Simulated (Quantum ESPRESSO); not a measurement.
An input for Quantum ESPRESSO 7.5 (Si2Ru):

File run.py:

```python
import numpy as np
from ase.calculators.espresso import Espresso, EspressoProfile
from ase.io import read

atoms = read('Si2Ru.xyz')

input_data = {
    'control': {'calculation': 'scf', 'prefix': 'pwscf', 'outdir': './tmp', 'tprnfor': True, 'tstress': True, 'disk_io': 'low', 'tforces': True, 'nstep': 30},
    'system': {'ecutwfc': 36.0, 'ecutrho': 216.0, 'nbnd': 19, 'input_dft': 'pbe', 'occupations': 'smearing', 'smearing': 'gaussian', 'degauss': 0.00999582},
    'electrons': {'conv_thr': 6e-10, 'electron_maxstep': 50, 'mixing_beta': 0.5},
}
pseudopotentials = {'Si': 'Si.LDA_PW-JTH.UPF', 'Ru': 'Ru.LDA_PW-JTH.UPF'}
profile = EspressoProfile(command='pw.x', pseudo_dir='pseudo')
dft = Espresso(profile=profile, input_data=input_data, pseudopotentials=pseudopotentials, kpts=(6, 6, 4), koffset=(0, 0, 0))
atoms.calc = dft

from ase.optimize import LBFGS
done = LBFGS(atoms, trajectory='opt.traj').run(fmax=0.02, steps=30)
print('converged', done)
print(f'energy {atoms.get_potential_energy():.8f} eV')
print('forces (eV/A)')
print(np.round(atoms.get_forces(), 6))
print('stress (eV/A^3, Voigt)')
print(np.round(atoms.get_stress(), 8))
print(f'Fermi level {dft.get_fermi_level():.4f} eV')
```

The input Si2Ru.xyz:

```xyz
3
Lattice="2.9269261500 -0.0154934300 -0.0342723700 -0.0154934300 2.9337096100 0.0928230800 -0.0628260700 0.1701577600 5.2664995000" Properties=species:S:1:pos:R:3 pbc="T T T"
Si     1.5057234163      1.5876536233      3.8275869128
Si     1.2453858710      1.7108338109      1.3936335440
Ru     0.0820039326      2.7235961158      0.1966528332
```

Potentials or basis: JTH 2.0 LDA.

Launch:

```console
$ OMP_NUM_THREADS=1 python run.py
```

Task: What does the program do with it?

Result: The run stopped without a result. It printed:

Output:

```text
Traceback (most recent call last):
  File "<dir>", line 18, in <module>
  File "ase/optimize/optimize.py", line 506, in run
  File "ase/optimize/optimize.py", line 375, in run
  File "ase/optimize/optimize.py", line 322, in irun
  File "ase/optimize/optimize.py", line 38, in get_gradient
  File "ase/atoms.py", line 2015, in get_forces
  File "ase/abc.py", line 31, in get_forces
  File "ase/calculator.py", line 517, in get_property
  File "ase/genericfileio.py", line 336, in calculate
  File "ase/espresso.py", line 86, in execute
  File "ase/genericfileio.py", line 104, in run
  File "python3.12/subprocess.py", line 413, in check_call
subprocess.CalledProcessError: Command '['pw.x', '-in', 'espresso.pwi']' returned non-zero exit status 1.
```

espresso.pwo:

```text
This program is part of the open-source Quantum ESPRESSO suite
     for quantum simulation of materials; please cite
         "P. Giannozzi et al., J. Phys.:Condens. Matter 21 395502 (2009);
         "P. Giannozzi et al., J. Phys.:Condens. Matter 29 465901 (2017);
         "P. Giannozzi et al., J. Chem. Phys. 152 154105 (2020);
     in publications or presentations arising from this work. More details at

 %%%%%%%%%%%%%%%%%%%%%%%%%%%%%%%%%%%%%%%%%%%%%%%%%%%%%%%%%%%%%%%%%%%%%%%%%%%%%%
     Error in routine  read_namelists (1):
      bad line in namelist &control: "   tforces          = .true." (error could be in the previous line)
 %%%%%%%%%%%%%%%%%%%%%%%%%%%%%%%%%%%%%%%%%%%%%%%%%%%%%%%%%%%%%%%%%%%%%%%%%%%%%%

     stopping ...
```

The PBE relaxation behind this (3 atoms in its input) lasted 0.58 s of wall time on one thread of AMD EPYC 7R43 (Zen 3). The host was shared with other jobs.
